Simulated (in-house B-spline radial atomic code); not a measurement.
**Rb⁺: a fraction of an electron removed from 4p**

How does the OLYP energy of Rb⁺ change when part of an electron is removed from 4p?

Program: in-house B-spline radial atomic code version 1. Level of theory: non-relativistic OLYP, spin-polarised, spherical fractional occupations, point nucleus, basis-set limit. These are calculated values, not measurements, unless marked.

**What was measured.**

NIST Atomic Spectra Database reports: ionisation energy of Rb⁺ 27.2895 eV.

The results are compared with them further down.

### Step 1. The system

| Item | Value |
| --- | --- |
| element | rubidium (Z = 37) |
| charge | +1 |
| electrons | 36 |
| configuration | [Ar] 3d10 4s2 4p6 |
| Hamiltonian | non-relativistic |
| nucleus | point |

The outer shells:

[Ar] 3d10 4s2 4p6
```
[Ar] core
3d [↑↓][↑↓][↑↓][↑↓][↑↓]
4s [↑↓]
4p [↑↓][↑↓][↑↓]
```

Where spins are not typed, each open shell is filled with up spins first.

### Step 2. The start, at fraction 0

The run's settings:

```ini
Z = 37
electrons = 36.0
configuration = [Ar] 3d10 4s2 4p6
hamiltonian = nr
method = optx,lyp
spin_polarised = True
```

From the run's result record (rounded, not every field):

```text
status: converged
scf [iteration, energy, orbital gradient]:
  - [1, -2939.15183718, 0.463]
  - [2, -2939.89076199, 0.192]
  - [3, -2940.83838921, 0.0183]
  - [4, -2940.84676935, 0.00681]
  - [5, -2940.84740483, 0.00151]
  - [6, -2940.84749207, 0.000474]
  - [7, -2940.84750134, 8.21e-05]
  - [8, -2940.84750164, 2e-05]
  - [9, -2940.84750165, 1.02e-07]
energy [hartree]: {"total": -2940.84750165, "kinetic": 2939.38087161, "nuclear": -7013.19292704, "coulomb": 1233.42151113, "xc": -100.456957343}
orbitals [hartree, bohr; up spins, the down spins are equal]:
  - ["name", "occ", "eps", "<r>", "<r^2>", "<1/r>", "r_max", "density_at_nucleus", "spin_orbit_zeta"]
  - ["1s up", 1.0, -541.95259, 0.041294, 0.0022829, 36.487, 0.027285, 15685.0, "-"]
  - ["2s up", 1.0, -71.669125, 0.18223, 0.039071, 8.1333, 0.15359, 1551.2, "-"]
  - ["2p up", 3.0, -65.105209, 0.1569, 0.03005, 8.116, 0.12137, "-", 1.4159]
  - ["3s up", 1.0, -10.787301, 0.52132, 0.3119, 2.7285, 0.46101, 255.33, "-"]
  - ["3p up", 3.0, -8.4166455, 0.52285, 0.31919, 2.6236, 0.45075, "-", 0.21129]
  - ["3d up", 5.0, -4.1472055, 0.52197, 0.33328, 2.4, 0.39206, "-", 0.022657]
  - ["4s up", 1.0, -1.3414265, 1.4803, 2.4949, 0.89868, 1.2885, 32.657, "-"]
  - ["4p up", 3.0, -0.79605468, 1.717, 3.4145, 0.76874, 1.4359, "-", 0.020597]
sum_r [bohr^k]: {"-1": 189.5458, "1": 24.05049, "2": 31.61164}
density_at_nucleus [bohr^-3]: 35047.83
spin_density_at_nucleus [bohr^-3]: 0.0
mass_velocity [hartree]: -147.6102
darwin [hartree]: 108.4709
```

Run time: 0.1 s. Hardware: 1 thread, shared host.

### Step 3. 0.01 electron removed from 4p

The run's settings:

```ini
Z = 37
electrons = 35.99
configuration = [Ar] 3d10 4s2 4p5.99
hamiltonian = nr
method = optx,lyp
spin_polarised = True
```

Results of the run:

```text
status: converged
iterations: 9
energy [hartree]: {"total": -2940.83952071, "kinetic": 2939.37306741, "nuclear": -7013.00629202, "coulomb": 1233.24634635, "xc": -100.452642449}
orbitals [hartree, bohr; first row names the columns]:
  - ["name", "occ", "eps", "<r>"]
  - ["1s up", 1.0, -541.95766, 0.041294]
  - ["1s down", 1.0, -541.95763, 0.041294]
  - ["2s up", 1.0, -71.674139, 0.18223]
  - ["2s down", 1.0, -71.674118, 0.18223]
  - ["2p up", 3.0, -65.110238, 0.1569]
  - ["2p down", 3.0, -65.110201, 0.1569]
  - ["3s up", 1.0, -10.792271, 0.52132]
  - ["3s down", 1.0, -10.79224, 0.52132]
  - ["3p up", 3.0, -8.4216194, 0.52285]
  - ["3p down", 3.0, -8.4215805, 0.52285]
  - ["3d up", 5.0, -4.1521813, 0.52197]
  - ["3d down", 5.0, -4.15213, 0.52196]
  - ["4s up", 1.0, -1.3460863, 1.4799]
  - ["4s down", 1.0, -1.3457059, 1.4799]
  - ["4p up", 3.0, -0.80048652, 1.7161]
  - ["4p down", 2.99, -0.80013404, 1.7163]
sum_r [bohr^k]: {"-1": 189.5407, "1": 24.02759, "2": 31.55253}
energy_minus_base [hartree]: 0.00798094004
```

Wall time 0.1 s (1 thread, shared host).

energy_minus_base is the energy less that of the reference run.

### Step 4. 0.18 electron removed from 4p

The run's settings:

```ini
Z = 37
electrons = 35.82
configuration = [Ar] 3d10 4s2 4p5.82
hamiltonian = nr
method = optx,lyp
spin_polarised = True
```

Results of the run:

```text
status: converged
iterations: 9
energy [hartree]: {"total": -2940.69757527, "kinetic": 2939.23417817, "nuclear": -7009.79900966, "coulomb": 1230.24603083, "xc": -100.378774607}
orbitals [hartree, bohr; first row names the columns]:
  - ["name", "occ", "eps", "<r>"]
  - ["1s up", 1.0, -542.04487, 0.041294]
  - ["1s down", 1.0, -542.04425, 0.041293]
  - ["2s up", 1.0, -71.76027, 0.18223]
  - ["2s down", 1.0, -71.759883, 0.18223]
  - ["2p up", 3.0, -65.196631, 0.1569]
  - ["2p down", 3.0, -65.195965, 0.1569]
  - ["3s up", 1.0, -10.877622, 0.52131]
  - ["3s down", 1.0, -10.877052, 0.5213]
  - ["3p up", 3.0, -8.5070242, 0.52284]
  - ["3p down", 3.0, -8.5063165, 0.52281]
  - ["3d up", 5.0, -4.2376159, 0.52193]
  - ["3d down", 5.0, -4.236681, 0.52182]
  - ["4s up", 1.0, -1.425934, 1.474]
  - ["4s down", 1.0, -1.4189466, 1.4747]
  - ["4p up", 3.0, -0.87646067, 1.7009]
  - ["4p down", 2.82, -0.86996099, 1.7035]
sum_r [bohr^k]: {"-1": 189.454, "1": 23.64226, "2": 30.5692}
energy_minus_base [hartree]: 0.149926379
```

It took 0.1 s on 1 thread, shared host.

### Step 5. 0.33 electron removed from 4p

The run's settings:

```ini
Z = 37
electrons = 35.67
configuration = [Ar] 3d10 4s2 4p5.67
hamiltonian = nr
method = optx,lyp
spin_polarised = True
```

Results of the run:

```text
status: converged
iterations: 9
energy [hartree]: {"total": -2940.56241449, "kinetic": 2939.10185992, "nuclear": -7006.9159345, "coulomb": 1227.56451429, "xc": -100.312854205}
orbitals [hartree, bohr; first row names the columns]:
  - ["name", "occ", "eps", "<r>"]
  - ["1s up", 1.0, -542.12326, 0.041294]
  - ["1s down", 1.0, -542.12211, 0.041293]
  - ["2s up", 1.0, -71.837634, 0.18223]
  - ["2s down", 1.0, -71.836916, 0.18223]
  - ["2p up", 3.0, -65.274239, 0.1569]
  - ["2p down", 3.0, -65.273003, 0.1569]
  - ["3s up", 1.0, -10.954236, 0.5213]
  - ["3s down", 1.0, -10.953182, 0.52128]
  - ["3p up", 3.0, -8.5836866, 0.52282]
  - ["3p down", 3.0, -8.5823759, 0.52277]
  - ["3d up", 5.0, -4.3143004, 0.5219]
  - ["3d down", 5.0, -4.3125676, 0.5217]
  - ["4s up", 1.0, -1.4973545, 1.4689]
  - ["4s down", 1.0, -1.4843084, 1.47]
  - ["4p up", 3.0, -0.94446682, 1.6881]
  - ["4p down", 2.67, -0.93229166, 1.6927]
sum_r [bohr^k]: {"-1": 189.3761, "1": 23.30836, "2": 29.73345}
energy_minus_base [hartree]: 0.285087158
```

Run time: 0.11 s. Hardware: 1 thread, shared host.

### Step 6. 0.38 electron removed from 4p

The run's settings:

```ini
Z = 37
electrons = 35.62
configuration = [Ar] 3d10 4s2 4p5.62
hamiltonian = nr
method = optx,lyp
spin_polarised = True
```

Results of the run:

```text
status: converged
iterations: 9
energy [hartree]: {"total": -2940.51527721, "kinetic": 2939.05570108, "nuclear": -7005.94403371, "coulomb": 1226.66379564, "xc": -100.290740219}
orbitals [hartree, bohr; first row names the columns]:
  - ["name", "occ", "eps", "<r>"]
  - ["1s up", 1.0, -542.14968, 0.041294]
  - ["1s down", 1.0, -542.14835, 0.041293]
  - ["2s up", 1.0, -71.863701, 0.18223]
  - ["2s down", 1.0, -71.862871, 0.18223]
  - ["2p up", 3.0, -65.30039, 0.1569]
  - ["2p down", 3.0, -65.298961, 0.1569]
  - ["3s up", 1.0, -10.98004, 0.5213]
  - ["3s down", 1.0, -10.978823, 0.52127]
  - ["3p up", 3.0, -8.6095071, 0.52282]
  - ["3p down", 3.0, -8.6079927, 0.52276]
  - ["3d up", 5.0, -4.3401273, 0.52189]
  - ["3d down", 5.0, -4.3381248, 0.52165]
  - ["4s up", 1.0, -1.5213576, 1.4671]
  - ["4s down", 1.0, -1.506242, 1.4685]
  - ["4p up", 3.0, -0.96733267, 1.6839]
  - ["4p down", 2.62, -0.95321129, 1.6891]
sum_r [bohr^k]: {"-1": 189.3498, "1": 23.19827, "2": 29.4611}
energy_minus_base [hartree]: 0.332224438
```

It took 0.11 s on 1 thread, shared host.

### Step 7. 0.5 electron removed from 4p

The run's settings:

```ini
Z = 37
electrons = 35.5
configuration = [Ar] 3d10 4s2 4p5.5
hamiltonian = nr
method = optx,lyp
spin_polarised = True
```

Results of the run:

```text
status: converged
iterations: 9
energy [hartree]: {"total": -2940.39786658, "kinetic": 2938.9407028, "nuclear": -7003.58960293, "coulomb": 1224.48843862, "xc": -100.237405067}
orbitals [hartree, bohr; first row names the columns]:
  - ["name", "occ", "eps", "<r>"]
  - ["1s up", 1.0, -542.21369, 0.041294]
  - ["1s down", 1.0, -542.21193, 0.041293]
  - ["2s up", 1.0, -71.926824, 0.18223]
  - ["2s down", 1.0, -71.92572, 0.18223]
  - ["2p up", 3.0, -65.36372, 0.1569]
  - ["2p down", 3.0, -65.36182, 0.1569]
  - ["3s up", 1.0, -11.042504, 0.52129]
  - ["3s down", 1.0, -11.04089, 0.52125]
  - ["3p up", 3.0, -8.67201, 0.5228]
  - ["3p down", 3.0, -8.6700015, 0.52273]
  - ["3d up", 5.0, -4.4026439, 0.52186]
  - ["3d down", 5.0, -4.3999864, 0.52154]
  - ["4s up", 1.0, -1.5793569, 1.463]
  - ["4s down", 1.0, -1.5591681, 1.4647]
  - ["4p up", 3.0, -1.0226045, 1.6741]
  - ["4p down", 2.5, -1.0036974, 1.6807]
sum_r [bohr^k]: {"-1": 189.2862, "1": 22.93642, "2": 28.81951}
energy_minus_base [hartree]: 0.449635073
```

It took 0.09 s on 1 thread, shared host.

### Step 8. 0.53 electron removed from 4p

The run's settings:

```ini
Z = 37
electrons = 35.47
configuration = [Ar] 3d10 4s2 4p5.47
hamiltonian = nr
method = optx,lyp
spin_polarised = True
```

Results of the run:

```text
status: converged
iterations: 9
energy [hartree]: {"total": -2940.36756549, "kinetic": 2938.91101909, "nuclear": -7002.9962133, "coulomb": 1223.94164576, "xc": -100.224017036}
orbitals [hartree, bohr; first row names the columns]:
  - ["name", "occ", "eps", "<r>"]
  - ["1s up", 1.0, -542.22982, 0.041294]
  - ["1s down", 1.0, -542.22795, 0.041293]
  - ["2s up", 1.0, -71.942727, 0.18223]
  - ["2s down", 1.0, -71.941554, 0.18223]
  - ["2p up", 3.0, -65.379676, 0.1569]
  - ["2p down", 3.0, -65.377657, 0.1569]
  - ["3s up", 1.0, -11.058236, 0.52129]
  - ["3s down", 1.0, -11.056523, 0.52125]
  - ["3p up", 3.0, -8.6877522, 0.5228]
  - ["3p down", 3.0, -8.685619, 0.52272]
  - ["3d up", 5.0, -4.4183892, 0.52185]
  - ["3d down", 5.0, -4.4155663, 0.52151]
  - ["4s up", 1.0, -1.593942, 1.462]
  - ["4s down", 1.0, -1.5724608, 1.4638]
  - ["4p up", 3.0, -1.0365082, 1.6717]
  - ["4p down", 2.47, -1.0163788, 1.6787]
sum_r [bohr^k]: {"-1": 189.2702, "1": 22.87147, "2": 28.66169}
energy_minus_base [hartree]: 0.479936155
```

Run time: 0.09 s. Hardware: 1 thread, shared host.

### Step 9. 0.66 electron removed from 4p

The run's settings:

```ini
Z = 37
electrons = 35.34
configuration = [Ar] 3d10 4s2 4p5.34
hamiltonian = nr
method = optx,lyp
spin_polarised = True
```

Results of the run:

```text
status: converged
iterations: 9
energy [hartree]: {"total": -2940.23185166, "kinetic": 2938.77804759, "nuclear": -7000.4030185, "coulomb": 1221.55889323, "xc": -100.165773981}
orbitals [hartree, bohr; first row names the columns]:
  - ["name", "occ", "eps", "<r>"]
  - ["1s up", 1.0, -542.30033, 0.041294]
  - ["1s down", 1.0, -542.29796, 0.041293]
  - ["2s up", 1.0, -72.0122, 0.18223]
  - ["2s down", 1.0, -72.010723, 0.18223]
  - ["2p up", 3.0, -65.449384, 0.1569]
  - ["2p down", 3.0, -65.446842, 0.1569]
  - ["3s up", 1.0, -11.126941, 0.52127]
  - ["3s down", 1.0, -11.124791, 0.52123]
  - ["3p up", 3.0, -8.7564995, 0.52279]
  - ["3p down", 3.0, -8.7538207, 0.52269]
  - ["3d up", 5.0, -4.4871477, 0.52181]
  - ["3d down", 5.0, -4.4836002, 0.52139]
  - ["4s up", 1.0, -1.657531, 1.4575]
  - ["4s down", 1.0, -1.6303344, 1.4597]
  - ["4p up", 3.0, -1.0971468, 1.6614]
  - ["4p down", 2.34, -1.0715974, 1.6699]
sum_r [bohr^k]: {"-1": 189.2001, "1": 22.5923, "2": 27.9892}
energy_minus_base [hartree]: 0.615649987
```

Run time: 0.09 s. Hardware: 1 thread, shared host.

### Step 10. 0.79 electron removed from 4p

The run's settings:

```ini
Z = 37
electrons = 35.21
configuration = [Ar] 3d10 4s2 4p5.21
hamiltonian = nr
method = optx,lyp
spin_polarised = True
```

Results of the run:

```text
status: converged
iterations: 9
energy [hartree]: {"total": -2940.08893224, "kinetic": 2938.63798134, "nuclear": -6997.77475982, "coulomb": 1219.15504435, "xc": -100.107198112}
orbitals [hartree, bohr; first row names the columns]:
  - ["name", "occ", "eps", "<r>"]
  - ["1s up", 1.0, -542.37178, 0.041294]
  - ["1s down", 1.0, -542.36892, 0.041293]
  - ["2s up", 1.0, -72.082568, 0.18223]
  - ["2s down", 1.0, -72.080781, 0.18223]
  - ["2p up", 3.0, -65.519997, 0.1569]
  - ["2p down", 3.0, -65.516921, 0.1569]
  - ["3s up", 1.0, -11.196496, 0.52126]
  - ["3s down", 1.0, -11.193902, 0.5212]
  - ["3p up", 3.0, -8.8260968, 0.52277]
  - ["3p down", 3.0, -8.822864, 0.52265]
  - ["3d up", 5.0, -4.5567532, 0.52177]
  - ["3d down", 5.0, -4.5524686, 0.52126]
  - ["4s up", 1.0, -1.7217371, 1.4531]
  - ["4s down", 1.0, -1.6886301, 1.4556]
  - ["4p up", 3.0, -1.1584063, 1.6514]
  - ["4p down", 2.21, -1.1272299, 1.6613]
sum_r [bohr^k]: {"-1": 189.129, "1": 22.31673, "2": 27.33444}
energy_minus_base [hartree]: 0.75856941
```

Wall time 0.08 s (1 thread, shared host).

### Step 11. 0.89 electron removed from 4p

The run's settings:

```ini
Z = 37
electrons = 35.11
configuration = [Ar] 3d10 4s2 4p5.11
hamiltonian = nr
method = optx,lyp
spin_polarised = True
```

Results of the run:

```text
status: converged
iterations: 9
energy [hartree]: {"total": -2939.97405811, "kinetic": 2938.5253791, "nuclear": -6995.72950965, "coulomb": 1217.29201822, "xc": -100.061945792}
orbitals [hartree, bohr; first row names the columns]:
  - ["name", "occ", "eps", "<r>"]
  - ["1s up", 1.0, -542.42738, 0.041294]
  - ["1s down", 1.0, -542.42413, 0.041293]
  - ["2s up", 1.0, -72.137298, 0.18223]
  - ["2s down", 1.0, -72.135268, 0.18223]
  - ["2p up", 3.0, -65.574922, 0.1569]
  - ["2p down", 3.0, -65.571427, 0.1569]
  - ["3s up", 1.0, -11.250568, 0.52125]
  - ["3s down", 1.0, -11.247628, 0.52119]
  - ["3p up", 3.0, -8.8802014, 0.52276]
  - ["3p down", 3.0, -8.8765368, 0.52262]
  - ["3d up", 5.0, -4.610862, 0.52173]
  - ["3d down", 5.0, -4.606002, 0.52116]
  - ["4s up", 1.0, -1.7715365, 1.4497]
  - ["4s down", 1.0, -1.7337439, 1.4525]
  - ["4p up", 3.0, -1.2059419, 1.644]
  - ["4p down", 2.11, -1.17029, 1.6548]
sum_r [bohr^k]: {"-1": 189.0738, "1": 22.10709, "2": 26.8422}
energy_minus_base [hartree]: 0.873443534
```

Run time: 0.08 s. Hardware: 1 thread, shared host.

### Step 12. 1 electron removed from 4p

The run's settings:

```ini
Z = 37
electrons = 35.0
configuration = [Ar] 3d10 4s2 4p5
hamiltonian = nr
method = optx,lyp
spin_polarised = True
```

Results of the run:

```text
status: converged
iterations: 9
energy [hartree]: {"total": -2939.84270956, "kinetic": 2938.39660893, "nuclear": -6993.45643648, "coulomb": 1215.22912277, "xc": -100.012004773}
orbitals [hartree, bohr; first row names the columns]:
  - ["name", "occ", "eps", "<r>"]
  - ["1s up", 1.0, -542.48917, 0.041294]
  - ["1s down", 1.0, -542.48549, 0.041293]
  - ["2s up", 1.0, -72.198094, 0.18223]
  - ["2s down", 1.0, -72.195791, 0.18222]
  - ["2p up", 3.0, -65.635939, 0.1569]
  - ["2p down", 3.0, -65.631975, 0.1569]
  - ["3s up", 1.0, -11.310608, 0.52124]
  - ["3s down", 1.0, -11.307285, 0.52117]
  - ["3p up", 3.0, -8.9402777, 0.52274]
  - ["3p down", 3.0, -8.9361327, 0.52258]
  - ["3d up", 5.0, -4.6709407, 0.52169]
  - ["3d down", 5.0, -4.6654396, 0.52104]
  - ["4s up", 1.0, -1.8267187, 1.4459]
  - ["4s down", 1.0, -1.7836255, 1.449]
  - ["4p up", 3.0, -1.2586369, 1.6359]
  - ["4p down", 2.0, -1.2179083, 1.6478]
sum_r [bohr^k]: {"-1": 189.0123, "1": 21.87877, "2": 26.31168}
energy_minus_base [hartree]: 1.00479209
```

It took 0.09 s on 1 thread, shared host.

### Step 13. Energy against the fraction

| fraction | energy change (eV) | less the straight line (eV) | level 4p down (eV) | sum of <r²> (bohr²) |
| --- | --- | --- | --- | --- |
| 0 | 0.0000 | 0.0000 | -21.662 | 31.612 |
| 0.01 | 0.2172 | -0.0562 | -21.773 | 31.553 |
| 0.18 | 4.0797 | -0.8418 | -23.673 | 30.569 |
| 0.33 | 7.7576 | -1.2652 | -25.369 | 29.733 |
| 0.38 | 9.0403 | -1.3496 | -25.938 | 29.461 |
| 0.5 | 12.2352 | -1.4357 | -27.312 | 28.820 |
| 0.53 | 13.0597 | -1.4314 | -27.657 | 28.662 |
| 0.66 | 16.7527 | -1.2929 | -29.160 | 27.989 |
| 0.79 | 20.6417 | -0.9583 | -30.673 | 27.334 |
| 0.89 | 23.7676 | -0.5666 | -31.845 | 26.842 |
| 1 | 27.3418 | 0.0000 | -33.141 | 26.312 |

**Reading.** From fraction 0 to 1 the energy changes by 27.342 eV. It sags under the straight line by up to 1.44 eV (at 0.5); exact theory is straight between whole electron numbers, so this convex bend is an error (delocalisation) that favours fractional charges. Slater's transition state, the slope from the orbital energy at fraction 0.5 (Janak's theorem), gives 27.312 eV for the whole step. The tabulated ionisation energy is 27.2895 ± 6e-05 eV (measured; NIST Atomic Spectra Database), so the whole step is off by +0.05 eV, and minus the highest level at fraction 0 (21.662 eV) by -5.63 eV. These runs leave out relativity, which matters at this nuclear charge.
